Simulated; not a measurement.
# SmW2: one candidate of a structure search

The task: take a trial cell of SmW2 to zero force and stress.

Method: DFT PBE, scalar-relativistic, plane waves, PAW; 4f electrons in the core of a trivalent norm-conserving potential.

### 1 The starting structure

The structure is cubic, space group Fm-3m (No. 225). The conventional cell has a = 6.165 Å, b = 6.165 Å, c = 6.165 Å, α = 90.00°, β = 90.00°, γ = 90.00°. Sm (site symmetry m-3m) is surrounded by 8 W at 2.67 Å. Around W (site symmetry -43m) lie 4 Sm at 2.67 Å.

Coordinates:

```cif
data_structure
_symmetry_space_group_name_H-M 'P 1'
_symmetry_Int_Tables_number 1
_cell_length_a 4.3590
_cell_length_b 4.3590
_cell_length_c 4.3590
_cell_angle_alpha 60.000
_cell_angle_beta 60.000
_cell_angle_gamma 60.000
_cell_volume 58.57
loop_
_atom_site_label
_atom_site_type_symbol
_atom_site_fract_x
_atom_site_fract_y
_atom_site_fract_z
_atom_site_occupancy
Sm1 Sm 0.00000 0.00000 0.00000 1
W1 W 0.25000 0.25000 0.25000 1
W2 W 0.75000 0.75000 0.75000 1
```

Recipe of the guess: species swapped into a database cell of ZrO2 (Fm-3m, No. 225), with Sm on the Zr sites and W on the O sites. Its size is a rough estimate.

### 2 A first look at the guess

input.yaml reads:

```yaml
crystal:
  lattice:
    - [0.0, 3.08231142, 3.08231142]
    - [3.08231142, 0.0, 3.08231142]
    - [3.08231142, 3.08231142, 0.0]
  atoms:
    - { symbol: Sm, position: [0.0, 0.0, 0.0] }
    - { symbol: W, position: [0.25, 0.25, 0.25] }
    - { symbol: W, position: [0.75, 0.75, 0.75] }
basis:
  ecutwfc: 690
kpoints:
  mp_grid: { grid: [6, 6, 6] }
hamiltonian:
  xc: pbe
  pseudopotentials:
    kind: paw
    paw: { Sm: "pseudopotentials/pbe/nc/lanthanide_3plus/Sm.nc.paw" }
scf:
  occupations: { method: gaussian, width: 0.1 }
  lower_state_search: "off"
output:
  forces: true
  stress: true
  eigenvalues: true
```

Run with:

```
$ dft run input.yaml --threads 1 --pin off --max-ram 2560MiB --backend cpu --events-out ev --progress --plain --runs-dir out
```

The log of the run, cut to the lines that bear on the results:

```text
Warning: RAYON_NUM_THREADS=1 ignored (pool sized by the plan → 1); use --threads N
Sm: read from a norm-conserving record beside PAW files; such a site has no one-centre terms, and under a hybrid no exact exchange with its core (scaled_semilocal), whatever hamiltonian.pseudopotentials.frozen_core_exchange says
[...]
Pseudopotentials: kind: paw
Pseudopotential: Sm, nc, valence charge 11, recommended cutoff 680.284656 eV (normal), <dir>
Pseudopotential: W, paw, valence charge 14, recommended cutoff 420 eV (normal), W.paw
Functional definition: PBE
[...]
Crystal: 3 atoms, lattice volume = 58.568 Å³
Basis set: ecut = 690 eV, 2421 PW (Γ), exchange–correlation on 80×80×80 points (8 copies of the dense FFT grid, shifted against one another)
Bands: 24, of which v1, the nominal top of the filled ones, is band 20 counted from 1 (19 counted from 0)
Symmetry: 48 space group operations
Space group: Fm-3m (ITA 225), of the structure as read, at distance tolerance 3.9e-5 Å
k-points: 16 of 216
[...]
SCF iter   1: F=—  HF=-21855.763958 eV  |F-HF|=—  |Δ(HF+E_count)|=         —  Δρ=1.05e-1  dr2=1.32e1  ethr=3.10e-3  ⟨swp⟩=5.8  Hψ=1797  notcnv=0
[...]
SCF iter   8: F=-21852.565353 eV  HF=-21852.565353 eV  |F-HF|=1.39e-8  |Δ(HF+E_count)|=   5.82e-7  Δρ=6.28e-6  dr2=3.42e-8  ethr=2.56e-10  ⟨swp⟩=8.2  Hψ=1978  notcnv=0
[...]
SCF converged after 8 iterations
Free energy (F): -21852.565353 eV
[...]
E sigma→0 (E₀):  -21852.554986 eV
Entropy (-TS):   -0.020734 eV (-6.911 meV/atom)
Fermi energy:    17.742243 eV
[...]
--- Forces (eV/Å), atoms counted from 1 ---
  atom   1  Sm    -0.00000000     0.00000000    -0.00000000
  atom   2  W      0.00000000     0.00000000     0.00000000
  atom   3  W      0.00000000     0.00000000    -0.00000000
[...]
--- Stress (GPa, compression-positive) ---
       18.318968      -0.000000      -0.000000
       -0.000000      18.318968      -0.000000
        0.000000      -0.000000      18.318968
  P = ⅓ Tr σ = 18.3190 GPa (183.190 kbar)
--- Band table (eV; the first three rows and the last of 16) ---
  k-point 0: bands = ["-55.9985", "-55.9584", "-21.6199", "-20.4280", "-20.4280", "-20.4280", "-20.1959", "-20.1959", "-20.1959", "-1.6214", "-1.6214", "-1.6214", "11.3393", "13.6624", "13.6624", "16.8862", "16.8862", "16.8862", "17.5854", "17.5854", "17.5854", "20.9268", "20.9268", "20.9268"]
[...]
```

It took 7.4 s on 1 thread of Intel Xeon at 2.50GHz (Skylake/Cascade Lake), shared host; peak memory 0.38 GiB.

Read-out: pressure 18.3 GPa, largest force 0.00 eV/Å, gap on this mesh none (metal). A guess like this is first relaxed loosely on the coarse mesh.

### 3 Coarse relaxation

input.yaml: that of step 2 with these lines changed.

```diff
@@ -25 +25,6 @@
   eigenvalues: true
+relax:
+  adjacent_minimum: "off"
+  f_tol: 0.04
+  max_steps: 70
+  cell: { stress_tol: 0.4 }
```

Run with:

```
$ dft run input.yaml --threads 1 --pin off --max-ram 2560MiB --backend cpu --events-out ev --progress --plain --runs-dir out
```

The log of the run:

```text
Warning: RAYON_NUM_THREADS=1 ignored (pool sized by the plan → 1); use --threads N
Sm: read from a norm-conserving record beside PAW files; such a site has no one-centre terms, and under a hybrid no exact exchange with its core (scaled_semilocal), whatever hamiltonian.pseudopotentials.frozen_core_exchange says
Engine: dft, x86_64-unknown-linux-gnu
[... 4 set-up lines as earlier in the session ...]
  parameter kappa = 0.804
  parameter beta = 0.06672455060314922
  exchange = pbe_x(kappa = kappa, mu = beta*pi^2/3)
  correlation = pbe_c(beta = beta)
Crystal: 3 atoms, lattice volume = 58.568 Å³
Basis set: ecut = 690 eV, 2421 PW (Γ), exchange–correlation on 80×80×80 points (8 copies of the dense FFT grid, shifted against one another)
Bands: 24, of which v1, the nominal top of the filled ones, is band 20 counted from 1 (19 counted from 0)
[... 2 set-up lines as earlier in the session ...]
k-points: 16 of 216
Non-local potential: Sm, projectors of the file, l = 0: 2, l = 1: 2, l = 2: 2, l = 3: 1
Non-local potential: W, projectors of the file, l = 0: 3, l = 1: 2, l = 2: 2, l = 3: 1
PAW form: soft (Blöchl's): semilocal exchange-correlation on the pseudo side does not see the compensation charge
PAW one-centre angular grid: W, 590 points (default); XC on 64 Gauss nodes
Initial density: superposition of atomic densities (chi_scale 0.1, normalization cell, long waves kept (reshape's long-wave potential 0.00 eV rms))
Initial wavefunctions: pseudopotential atomic-orbital guess
Functional: x = pbe(κ = 0.804, μ = 0.2195149727645171), c = pbe(β = 0.06672455060314922)
SCF iter   1: F=—  HF=-21855.763958 eV  |F-HF|=—  |Δ(HF+E_count)|=         —  Δρ=1.05e-1  dr2=1.32e1  ethr=3.10e-3  ⟨swp⟩=5.8  Hψ=1797  notcnv=0
preconditioner: auto → Kerker (q_TF=auto, 2.550 Å⁻¹)  [metal: Δε(μ)=0.084 eV  Ē_g=9.439 eV  σ=0.100 eV  W_gap=0.45  n_scr=14 (ndim 8)  ℏωp=22.2 eV  f_vac=0.000  D(μ)=3.71/eV (n_scr^D=50)]
SCF iter   2: F=—  HF=-21853.107173 eV  |F-HF|=—  |Δ(HF+E_count)|=    2.66e0  Δρ=4.27e-2  dr2=2.15e0  ethr=3.10e-3  ⟨swp⟩=3.9  Hψ=906  notcnv=0  defer=3
SCF iter   3: F=—  HF=-21852.589041 eV  |F-HF|=—  |Δ(HF+E_count)|=   5.18e-1  Δρ=8.19e-3  dr2=7.57e-2  ethr=3.10e-3  ⟨swp⟩=2.6  Hψ=592  notcnv=0  defer=3
SCF iter   4: F=—  HF=-21852.566305 eV  |F-HF|=—  |Δ(HF+E_count)|=   2.27e-2  Δρ=2.44e-3  dr2=6.82e-3  ethr=1.94e-4  ⟨swp⟩=2.1  Hψ=669  notcnv=0  defer=2
SCF iter   5: F=—  HF=-21852.565278 eV  |F-HF|=—  |Δ(HF+E_count)|=   1.03e-3  Δρ=7.61e-4  dr2=5.75e-4  ethr=1.75e-5  ⟨swp⟩=2.0  Hψ=500  notcnv=0  defer=2
SCF iter   6: F=—  HF=-21852.565338 eV  |F-HF|=—  |Δ(HF+E_count)|=   6.09e-5  Δρ=2.04e-4  dr2=2.19e-5  ethr=1.47e-6  ⟨swp⟩=2.0  Hψ=495  notcnv=0  defer=2
SCF iter   7: F=—  HF=-21852.565352 eV  |F-HF|=—  |Δ(HF+E_count)|=   1.39e-5  Δρ=2.88e-5  dr2=2.75e-7  ethr=5.62e-8  ⟨swp⟩=2.1  Hψ=538  notcnv=0  defer=2
SCF iter   8: F=-21852.565353 eV  HF=-21852.565353 eV  |F-HF|=1.39e-8  |Δ(HF+E_count)|=   5.82e-7  Δρ=6.28e-6  dr2=3.42e-8  ethr=2.56e-10  ⟨swp⟩=8.2  Hψ=1978  notcnv=0
SCF 1 converged in 8 iterations: F = -21852.565353 eV  dr2 = 3.42e-8
relax step   1: F+E_penalty+E_count = -21852.56535287 eV  Δ(F+E_penalty+E_count) = +0.000e0 eV  max|allowed force component| = 3.547e-17 eV/Å  Δτ_max = 0.0000 Å  P = +18.319 GPa  Ω = 58.568 Å³  (8 SCF iters, dr2 threshold 1.00e-7 eV, accepted)
Crystal: 3 atoms, lattice volume = 67.558 Å³
Basis set: ecut = 690 eV, 2733 PW (Γ), exchange–correlation on 80×80×80 points (8 copies of the dense FFT grid, shifted against one another)
Initial density: handed on by an earlier stage of this run
Initial wavefunctions: those handed on with the density
iter 1 solved again at ethr=2.03e-4 eV; its pass at ethr=3.10e-3 eV (dr2=7.91e-2 eV) is discarded
SCF iter   1: F=—  HF=-21853.038868 eV  |F-HF|=—  |Δ(HF+E_count)|=         —  Δρ=9.20e-3  dr2=7.90e-2  ethr=2.03e-4  ⟨swp⟩=1.9  Hψ=2382  notcnv=0
preconditioner: auto → Kerker (q_TF=auto, 2.490 Å⁻¹)  [metal: Δε(μ)=0.043 eV  Ē_g=7.778 eV  σ=0.100 eV  W_gap=0.23  n_scr=14 (ndim 8)  ℏωp=20.7 eV  f_vac=0.006  D(μ)=5.75/eV (n_scr^D=64)]
SCF iter   2: F=—  HF=-21853.024971 eV  |F-HF|=—  |Δ(HF+E_count)|=   1.39e-2  Δρ=5.48e-3  dr2=3.12e-2  ethr=2.02e-4  ⟨swp⟩=1.0  Hψ=384  notcnv=0
SCF iter   3: F=—  HF=-21853.017058 eV  |F-HF|=—  |Δ(HF+E_count)|=   7.91e-3  Δρ=1.25e-3  dr2=2.75e-3  ethr=8.00e-5  ⟨swp⟩=2.0  Hψ=517  notcnv=0
SCF iter   4: F=—  HF=-21853.016780 eV  |F-HF|=—  |Δ(HF+E_count)|=   2.79e-4  Δρ=4.31e-4  dr2=1.96e-4  ethr=7.05e-6  ⟨swp⟩=2.0  Hψ=518  notcnv=0
SCF iter   5: F=—  HF=-21853.016859 eV  |F-HF|=—  |Δ(HF+E_count)|=   7.89e-5  Δρ=1.32e-4  dr2=1.89e-5  ethr=5.02e-7  ⟨swp⟩=2.0  Hψ=515  notcnv=0
SCF iter   6: F=—  HF=-21853.016865 eV  |F-HF|=—  |Δ(HF+E_count)|=   6.24e-6  Δρ=3.28e-5  dr2=6.87e-7  ethr=4.86e-8  ⟨swp⟩=2.0  Hψ=539  notcnv=0
SCF iter   7: F=-21853.016866 eV  HF=-21853.016866 eV  |F-HF|=3.19e-8  |Δ(HF+E_count)|=   8.39e-7  Δρ=5.78e-6  dr2=1.79e-8  ethr=7.69e-10  ⟨swp⟩=6.4  Hψ=1696  notcnv=0
SCF 2 converged in 7 iterations: F = -21853.016866 eV  dr2 = 1.79e-8
relax step   2: F+E_penalty+E_count = -21853.01686597 eV  Δ(F+E_penalty+E_count) = -4.515e-1 eV  max|allowed force component| = 6.939e-17 eV/Å  Δτ_max = 0.0000 Å  P = -0.064 GPa  Ω = 67.558 Å³  energy of the carried Pulay correction = -1.420e-4 eV  (7 SCF iters, dr2 threshold 3.00e-7 eV, accepted)
Initial wavefunctions: pseudopotential atomic-orbital guess (no wavefunctions were taken with the density)
iter 1 solved again at ethr=5.96e-9 eV; its pass at ethr=3.10e-3 eV (dr2=2.32e-6 eV) is discarded
SCF iter   1: F=—  HF=-21853.017828 eV  |F-HF|=—  |Δ(HF+E_count)|=         —  Δρ=1.60e-4  dr2=7.88e-7  ethr=5.96e-9  ⟨swp⟩=5.0  Hψ=3227  notcnv=0
preconditioner: auto → Kerker (q_TF=auto, 2.490 Å⁻¹)  [metal: Δε(μ)=0.058 eV  Ē_g=7.814 eV  σ=0.100 eV  W_gap=0.32  n_scr=14 (ndim 8)  ℏωp=20.7 eV  f_vac=0.000  D(μ)=5.41/eV (n_scr^D=58)]
SCF iter   2: F=—  HF=-21853.017869 eV  |F-HF|=—  |Δ(HF+E_count)|=   4.05e-5  Δρ=8.28e-5  dr2=2.18e-7  ethr=2.02e-9  ⟨swp⟩=2.1  Hψ=451  notcnv=0
iter 3 did not close the SCF: its close was put off for the readings that it lacked (scf_convergence_deferred on its scf_iter line)
SCF iter   3: F=-21853.017883 eV  HF=-21853.017883 eV  |F-HF|=6.56e-9  |Δ(HF+E_count)|=   1.37e-5  Δρ=1.74e-6  dr2=6.90e-10  ethr=5.60e-10  ⟨swp⟩=2.9  Hψ=684  notcnv=0
iter 4 did not close the SCF: its close was put off for the readings that it lacked (scf_convergence_deferred on its scf_iter line)
SCF iter   4: F=-21853.017883 eV  HF=-21853.017883 eV  |F-HF|=2.55e-10  |Δ(HF+E_count)|=   6.34e-9  Δρ=4.36e-7  dr2=1.29e-10  ethr=1.77e-12  ⟨swp⟩=2.2  Hψ=556  notcnv=0
iter 5 did not close the SCF: its close was put off for the readings that it lacked (scf_convergence_deferred on its scf_iter line)
SCF iter   5: F=-21853.017883 eV  HF=-21853.017883 eV  |F-HF|=1.46e-11  |Δ(HF+E_count)|=  2.76e-10  Δρ=1.22e-7  dr2=1.61e-11  ethr=1.00e-12  ⟨swp⟩=2.0  Hψ=456  notcnv=0
SCF iter   6: F=-21853.017883 eV  HF=-21853.017883 eV  |F-HF|=7.28e-12  |Δ(HF+E_count)|=  7.28e-12  Δρ=3.32e-8  dr2=1.67e-12  ethr=1.00e-12  ⟨swp⟩=2.2  Hψ=1055  notcnv=0
SCF 3 converged in 6 iterations: F = -21853.017883 eV  dr2 = 1.67e-12
relax step   3: F+E_penalty+E_count = -21853.01788257 eV  Δ(F+E_penalty+E_count) = -1.017e-3 eV  max|allowed force component| = 5.551e-17 eV/Å  Δτ_max = 0.0000 Å  P = -0.020 GPa  Ω = 67.558 Å³  stress off target by 2.04e-2 GPa  SCF on the basis re-selected at this cell (its energy is not comparable with the rows above)  (6 SCF iters)
basis re-selected at this cell: Δ(F+E_penalty+E_count) = -1.017e-3 eV, ΔP = +0.043 GPa vs the last step (what re-selecting the basis moved, of the pressure what is left beyond the Pulay correction that the steps carried, after the strain that the cell walked since its last selection, with what the two solves' SCF thresholds leave and, on support functions, any second-order correction that the steps lacked; it is no measure of the basis error at this ecutwfc). This SCF's stress stands 2.04e-2 GPa from its target on what of the cell is left free (relax.cell.stress_tol is 4.00e-1 GPa) and its largest allowed force component is 5.55e-17 eV/Å (relax.f_tol is 4.00e-2 eV/Å): within both
SCF converged after 6 iterations
Free energy (F): -21853.017883 eV
Harris-Foulkes:  -21853.017883 eV  (|F-HF|=7.28e-12)
Internal energy: -21852.990839 eV  (E = F + TS)
E sigma→0 (E₀):  -21853.004361 eV
Entropy (-TS):   -0.027043 eV (-9.014 meV/atom)
Fermi energy:    14.941775 eV
--- Per-component energies (eV) ---
  E_band       = -392.224013
  E_kinetic    = 1160.953550
  E_local      = -2280.946219  (includes V_loc(G=0)·N_el)
  E_nonlocal   = 41.717844
  E_hartree    = 798.854032
  E_xc         = -802.556413
  E_vxc        = -660.918613  (∫ρ·V_xc dr)
  E_paw        = -17125.857449  (= ΣΔE_a)
  E_vpaw       = -250.738661  (= ΣTr[D̂ρ^β])
  E_aug_tail   = -0.000016  (compensation charges beyond the density's cutoff)
  E_ewald      = -3645.156169
  E_smearing   = -0.027043  (= −TS)
  E_closure    = 0.000000  (closes the sum)
  Σ components = -21853.017883   (vs F -21853.017883, Δ=0.00e0)
--- Forces (eV/Å), atoms counted from 1 ---
  atom   1  Sm    -0.00000000    -0.00000000     0.00000000
  atom   2  W      0.00000000    -0.00000000    -0.00000000
  atom   3  W      0.00000000    -0.00000000     0.00000000
  max |Σ_I F_I| component: 2.31e-17 eV/Å
--- Stress (GPa, compression-positive) ---
       -0.020429       0.000000       0.000000
        0.000000      -0.020429      -0.000000
        0.000000      -0.000000      -0.020429
  P = ⅓ Tr σ = -0.0204 GPa (-0.204 kbar)
--- Band table (eV; the first three rows and the last of 16) ---
  k-point 0: bands = ["-58.9396", "-58.9202", "-24.3207", "-23.2518", "-23.2518", "-23.2518", "-23.1136", "-23.1136", "-23.1136", "-4.1590", "-4.1590", "-4.1590", "8.8841", "11.6639", "11.6639", "14.0886", "14.0886", "14.0886", "14.8435", "14.8435", "14.8435", "17.6740", "17.6740", "17.6740"]
  k-point 1: bands = ["-58.9383", "-58.9215", "-24.3563", "-23.2432", "-23.2432", "-23.2423", "-23.1234", "-23.1234", "-23.0838", "-4.1781", "-4.1509", "-4.1509", "9.3632", "11.8743", "11.8743", "13.5200", "13.9753", "13.9753", "14.9073", "14.9073", "15.0951", "16.6040", "16.7599", "16.7599"]
  k-point 2: bands = ["-58.9347", "-58.9250", "-24.4238", "-23.2191", "-23.2191", "-23.2088", "-23.1498", "-23.1498", "-23.0425", "-4.2119", "-4.1348", "-4.1348", "10.5377", "12.4605", "12.4605", "13.3234", "13.7070", "13.7070", "13.7559", "14.9033", "14.9033", "15.8451", "15.8451", "16.0601"]
  k-point 15: bands = ["-58.9314", "-58.9282", "-24.5054", "-23.2850", "-23.2329", "-23.1414", "-23.0910", "-23.0818", "-23.0682", "-4.2451", "-4.1444", "-4.0954", "11.3721", "11.8876", "11.9287", "13.4198", "13.7256", "14.0221", "14.5734", "14.8779", "15.4995", "15.8835", "16.1535", "17.7757"]
--- Relaxed structure (2 steps of the walk, 2 accepted, 1 SCFs on fresh bases) ---
  F+E_penalty+E_count = -21853.01788257 eV   max|allowed force component| = 5.551e-17 eV/Å   (the final SCF, on the basis selected at the relaxed cell)
  cell:  # Å, volume = 67.5578 Å³
    - [-6.544368454750274e-34, 3.2325741017249996, 3.2325741017249996]
    - [3.2325741017249996, 5.095372032895591e-34, 3.2325741017249996]
    - [3.2325741017249996, 3.2325741017249996, -1.958533625144242e-34]
  atoms:
    - { symbol: Sm, position: [4.773029992199183e-35, -5.81441835413355e-35, -3.9052063572538764e-35] }
    - { symbol: W, position: [0.25, 0.25, 0.25] }
    - { symbol: W, position: [0.75, 0.75, 0.75] }
```

Wall time 32 s (1 thread of Intel Xeon at 2.50GHz (Skylake/Cascade Lake), shared host); peak memory 0.39 GiB.

The steps of the relaxation:

```
step  E - E(step 1) (eV/cell)  largest force component (eV/Å)  pressure (GPa)  volume (Å³)
   1                   0.0000                          0.0000           18.32        58.57
   2                  -0.4515                          0.0000           -0.06        67.56
   3                  -0.4525                          0.0000           -0.02        67.56
```

Step 1 is the start. Step 3 repeats the geometry before it on a plane-wave basis chosen anew for that cell, so its energy need not be comparable with the rows above.

Lengths and angles in the start's conventional setting:

|  | before | after | change |
| --- | --- | --- | --- |
| a (Å) | 6.165 | 6.465 | +4.9 % |
| b (Å) | 6.165 | 6.465 | +4.9 % |
| c (Å) | 6.165 | 6.465 | +4.9 % |
| volume (Å³/atom) | 19.52 | 22.52 | +15.3 % |
| shortest distance (Å) | 2.669 | 2.799 | +4.9 % |
| space group (0.01 Å) | Fm-3m | Fm-3m | same |

Forces and stress were held to the start's 48 operations: a distortion of lower symmetry was not tested.

[end of part 1 of 2]
